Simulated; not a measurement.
# C₂H₄ClOSi radical: one molecule under many settings, part 2 of 2

Gaussian basis; the settings change from run to run.

**7. B2PLYP/pcseg-2**

Set apart from the defaults: a point charge of -1.00 e beside it.

File in.yaml:

```yaml
crystal:
  periodic: [false, false, false]
  atoms:
    - {symbol: C, position_ang: [-0.625414, -1.352902, -0.528805]}
    - {symbol: C, position_ang: [-0.206910, -0.751831, 0.583996]}
    - {symbol: Si, position_ang: [0.841748, 0.764136, 0.553203]}
    - {symbol: O, position_ang: [0.752327, 1.377410, -0.968398]}
    - {symbol: Cl, position_ang: [0.154778, 2.130670, 1.950154]}
    - {symbol: H, position_ang: [-0.407323, -0.946495, -1.511221]}
    - {symbol: H, position_ang: [-1.210267, -2.267875, -0.499439]}
    - {symbol: H, position_ang: [-0.436263, -1.190937, 1.552101]}
    - {symbol: H, position_ang: [1.225923, 2.191323, -1.148689]}
basis:
  gaussian: {orbitals: pcseg-2, point_charges: [{charge: -1.00, position_ang: [4.999, -0.610, 0.243]}]}
magnetization: {spin_polarized: true, initial_magnetization: 1}
hamiltonian: {xc: {name: B2PLYP}}
```

Launch:

```sh
dft run in.yaml --threads 4 --pin off --events-out ev --progress --plain --max-ram 10444MiB
```

Standard output, cut to the lines that bear on the results:

```text
Functional definition: B2PLYP
  name "B2PLYP"
  cite "Grimme, J. Chem. Phys. 124, 034108 (2006) doi:10.1063/1.2148954"
  cite "Becke, Phys. Rev. A 38, 3098 (1988) doi:10.1103/PhysRevA.38.3098"
  cite "Lee, Yang & Parr, Phys. Rev. B 37, 785 (1988) doi:10.1103/PhysRevB.37.785"
[...]
1300 factors; integrals over basis functions are off by at most 1.1e-3 eV
[...]
mean field -24572.59609919 eV, -903.0262507416 hartree, gradient 9.1e-6 eV, S^2 0.757436; 1 other end points of the search recorded, 0 dependent functions left out
13 core orbitals not correlated: weight in the atoms' cores, before any rotation towards them, 1.000 or more for the frozen orbitals, at most 0.000 for the correlated occupied ones
reference -24572.59627567 eV, -903.0262572267 hartree; 15, 14 occupied and 186, 187 virtual orbitals, 1300 factors
second order -27.18531698 eV of doubles, -0.00000000 eV of singles
Total energy: -24579.93631125 eV, -903.2959985592 hartree
```

It took 2.7 s on 4 threads of AMD EPYC 9R45, shared host; peak memory 0.68 GiB.

⟨S²⟩ 0.757.

**8. B2PLYP/cc-pVTZ-DK**

Set apart from the defaults: charge -1, multiplicity 1, high accuracy.

in.yaml: that of step 7 with these lines changed.

```diff
@@ -13,4 +13,6 @@
 basis:
-  gaussian: {orbitals: pcseg-2, point_charges: [{charge: -1.00, position_ang: [4.999, -0.610, 0.243]}]}
-magnetization: {spin_polarized: true, initial_magnetization: 1}
+  gaussian: {orbitals: cc-pVTZ-DK}
+total_charge: -1
 hamiltonian: {xc: {name: B2PLYP}}
+accuracy: high
+output: {forces: true}
```

Launched as before.

Standard output, cut to the lines that bear on the results:

```text
Functional definition: B2PLYP
  name "B2PLYP"
  cite "Grimme, J. Chem. Phys. 124, 034108 (2006) doi:10.1063/1.2148954"
  cite "Becke, Phys. Rev. A 38, 3098 (1988) doi:10.1103/PhysRevA.38.3098"
  cite "Lee, Yang & Parr, Phys. Rev. B 37, 785 (1988) doi:10.1103/PhysRevB.37.785"
[...]
3749 factors; integrals over basis functions are off by at most 1.1e-8 eV
[...]
mean field -24629.82995094 eV, -905.1295559986 hartree, gradient 3.1e-8 eV, S^2 0.000000; 0 other end points of the search recorded, 0 dependent functions left out
13 core orbitals not correlated: weight in the atoms' cores, before any rotation towards them, 1.000 or more for the frozen orbitals, at most 0.000 for the correlated occupied ones
reference -24629.82997893 eV, -905.1295570272 hartree; 15, 15 occupied and 186, 186 virtual orbitals, 3749 factors
second order -29.24883567 eV of doubles, -0.00000000 eV of singles
[...]
Total energy: -24637.72716456 eV, -905.4197732463 hartree
Relativity: scalar
Atom 0 at    -0.625414    -1.352902    -0.528805 Å, force    -0.471885    -0.801506    -0.568464 eV/Å
Atom 1 at    -0.206910    -0.751831     0.583996 Å, force    -1.047482     1.027874     0.166075 eV/Å
Atom 2 at     0.841748     0.764136     0.553203 Å, force     4.182022    -2.101578     1.191025 eV/Å
Atom 3 at     0.752327     1.377410    -0.968398 Å, force    -1.316062     0.960569    -2.171181 eV/Å
Atom 4 at     0.154778     2.130670     1.950154 Å, force    -1.492322     1.407440     1.160159 eV/Å
Atom 5 at    -0.407323    -0.946495    -1.511221 Å, force    -0.124646     0.067646     0.077637 eV/Å
Atom 6 at    -1.210267    -2.267875    -0.499439 Å, force     0.208407    -0.214731    -0.137025 eV/Å
Atom 7 at    -0.436263    -1.190937     1.552101 Å, force     0.024209    -0.035984    -0.026792 eV/Å
Atom 8 at     1.225923     2.191323    -1.148689 Å, force     0.037759    -0.309730     0.308565 eV/Å
Dipole moment:    -0.326441     0.228771    -0.193666 e Å
```

Run time: 14 s. Hardware: 4 threads of AMD EPYC 9R45, shared host; peak memory 1.4 GiB.

Largest force 4.830 eV/Å.

**9. revPBE0/6-31G**

Options: multiplicity 4, D4 dispersion, high accuracy.

in.yaml: that of step 8 with these lines changed.

```diff
@@ -13,5 +13,5 @@
 basis:
-  gaussian: {orbitals: cc-pVTZ-DK}
-total_charge: -1
-hamiltonian: {xc: {name: B2PLYP}}
+  gaussian: {orbitals: 6-31G}
+magnetization: {spin_polarized: true, initial_magnetization: 3}
+hamiltonian: {xc: {name: revPBE0}, dispersion: d4}
 accuracy: high
```

Launched as before.

Standard output, cut to the lines that bear on the results:

```text
Functional definition: revPBE0
  name "revPBE0"
  cite "Zhang & Yang, Phys. Rev. Lett. 80, 890 (1998) doi:10.1103/PhysRevLett.80.890"
  cite "Adamo & Barone, J. Chem. Phys. 110, 6158 (1999) doi:10.1063/1.478522"
  cite "Perdew, Burke & Ernzerhof, Phys. Rev. Lett. 77, 3865 (1996) doi:10.1103/PhysRevLett.77.3865"
[...]
1489 factors; integrals over basis functions are off by at most 4.5e-9 eV
[...]
mean field -24573.37452812 eV, -903.0548574768 hartree, gradient 6.9e-8 eV, S^2 3.757459; 0 other end points of the search recorded, 0 dependent functions left out
[...]
reference -24573.37453103 eV, -903.0548575838 hartree; 29, 26 occupied and 32, 35 virtual orbitals, 1489 factors
Total energy: -24573.91753366 eV, -903.0748125624 hartree
Atom 0 at    -0.625414    -1.352902    -0.528805 Å, force    -3.451937    -4.648521    -8.578119 eV/Å
Atom 1 at    -0.206910    -0.751831     0.583996 Å, force     2.834718     3.750699     8.207228 eV/Å
Atom 2 at     0.841748     0.764136     0.553203 Å, force     1.815474    -2.124002     1.413071 eV/Å
Atom 3 at     0.752327     1.377410    -0.968398 Å, force    -0.268582     0.623586    -2.221538 eV/Å
Atom 4 at     0.154778     2.130670     1.950154 Å, force    -0.997409     1.727320     1.830418 eV/Å
Atom 5 at    -0.407323    -0.946495    -1.511221 Å, force    -0.132868    -0.093925    -0.011919 eV/Å
Atom 6 at    -1.210267    -2.267875    -0.499439 Å, force     0.079898     0.001471    -0.128569 eV/Å
Atom 7 at    -0.436263    -1.190937     1.552101 Å, force     0.007752     0.263630     0.095855 eV/Å
Atom 8 at     1.225923     2.191323    -1.148689 Å, force     0.112953     0.499741    -0.606428 eV/Å
Dipole moment:     0.180412    -0.285267    -0.245225 e Å
```

Wall time 1.5 s (4 threads of AMD EPYC 9R45, shared host).

Largest force 10.349 eV/Å, dipole 2.00 D, ⟨S²⟩ 3.757.

**10. BLYP/x2c-TZVPPall**

Set apart from the defaults: charge +1, multiplicity 1, unrestricted orbitals, D3(BJ) dispersion.

in.yaml: that of step 9 with these lines changed.

```diff
@@ -13,6 +13,6 @@
 basis:
-  gaussian: {orbitals: 6-31G}
-magnetization: {spin_polarized: true, initial_magnetization: 3}
-hamiltonian: {xc: {name: revPBE0}, dispersion: d4}
-accuracy: high
+  gaussian: {orbitals: x2c-TZVPPall}
+total_charge: 1
+magnetization: {spin_polarized: true, initial_magnetization: 0}
+hamiltonian: {xc: {name: BLYP}, dispersion: d3bj}
 output: {forces: true}
```

The command is unchanged.

Standard output, cut to the lines that bear on the results:

```text
Functional definition: BLYP
  name "BLYP"
  cite "Becke, Phys. Rev. A 38, 3098 (1988) doi:10.1103/PhysRevA.38.3098"
  cite "Lee, Yang & Parr, Phys. Rev. B 37, 785 (1988) doi:10.1103/PhysRevB.37.785"
[...]
1346 factors; their error is unknown
[...]
mean field -24638.69987940 eV, -905.4555198573 hartree, gradient 1.9e-5 eV, S^2 0.000000; 0 other end points of the search recorded, 0 dependent functions left out
[...]
reference -24638.70021469 eV, -905.4555321790 hartree; 27, 27 occupied and 206, 206 virtual orbitals, 1346 factors
Total energy: -24639.20427984 eV, -905.4740562318 hartree
Relativity: scalar
Atom 0 at    -0.625414    -1.352902    -0.528805 Å, force     0.186805     0.023498    -0.902504 eV/Å
Atom 1 at    -0.206910    -0.751831     0.583996 Å, force     0.869384    -0.529213     1.061578 eV/Å
Atom 2 at     0.841748     0.764136     0.553203 Å, force    -3.334709     1.130788    -0.505674 eV/Å
Atom 3 at     0.752327     1.377410    -0.968398 Å, force     0.929833    -0.876762     0.994960 eV/Å
Atom 4 at     0.154778     2.130670     1.950154 Å, force     1.129128    -0.588725    -0.290660 eV/Å
Atom 5 at    -0.407323    -0.946495    -1.511221 Å, force     0.150822    -0.180133    -0.181216 eV/Å
Atom 6 at    -1.210267    -2.267875    -0.499439 Å, force    -0.390588     0.083848     0.118296 eV/Å
Atom 7 at    -0.436263    -1.190937     1.552101 Å, force     0.201410     0.069630     0.206216 eV/Å
Atom 8 at     1.225923     2.191323    -1.148689 Å, force     0.257914     0.867070    -0.500995 eV/Å
Dipole moment:     0.368243    -0.324726    -0.249791 e Å
```

It took 1.4 s on 4 threads of AMD EPYC 9R45, shared host.

Largest force 3.557 eV/Å, ⟨S²⟩ 0.000.

**11. The runs in one table**

| level | charge | multiplicity | geometry | functions | energy (eV) | time |
| --- | --- | --- | --- | --- | --- | --- |
| SVWN5/def2-TZVPP | 0 | 2 | shaken | 233 | -24482.109 | 1.2 s |
| BHLYP/STO-3G | 0 | 2 | relaxed | 37 | -24302.645 | 0.85 s |
| BHLYP/aug-cc-pVTZ | 1 | 1 | relaxed | 330 | -24580.054 | 9 s |
| B3LYP5/cc-pVDZ | 0 | 2 | relaxed, point charge | 98 | -24582.550 | 2.6 s |
| BHLYP/def2-TZVPP | 0 | 2 | shaken | 233 | -24587.513 | 3.2 s |
| B2PLYP/pcseg-2 | 0 | 2 | relaxed, point charge | 214 | -24579.936 | 2.7 s |
| B2PLYP/cc-pVTZ-DK | -1 | 1 | relaxed | 214 | -24637.727 | 14 s |
| revPBE0/6-31G | 0 | 4 | relaxed | 61 | -24573.918 | 1.5 s |
| BLYP/x2c-TZVPPall | 1 | 1 | relaxed | 233 | -24639.204 | 1.4 s |

**12. Results**

This closing draws on all 2 parts.

```
quantity                    value
    runs                        9
quickest     BHLYP/STO-3G, 0.85 s
 slowest  B2PLYP/cc-pVTZ-DK, 14 s
```

The runs differ in state or geometry as well as level, so their energies can't be set against each other. B2PLYP/cc-pVTZ-DK took 16 times as long as BHLYP/STO-3G. The jobs differ in tasks and options as well as level. At the PBE0-D4/def2-TZVP geometry and in the same state, the sound runs without point charges leave forces up to 2.83 eV/Å (BHLYP/STO-3G), against 16.0 eV/Å where the atoms were moved.
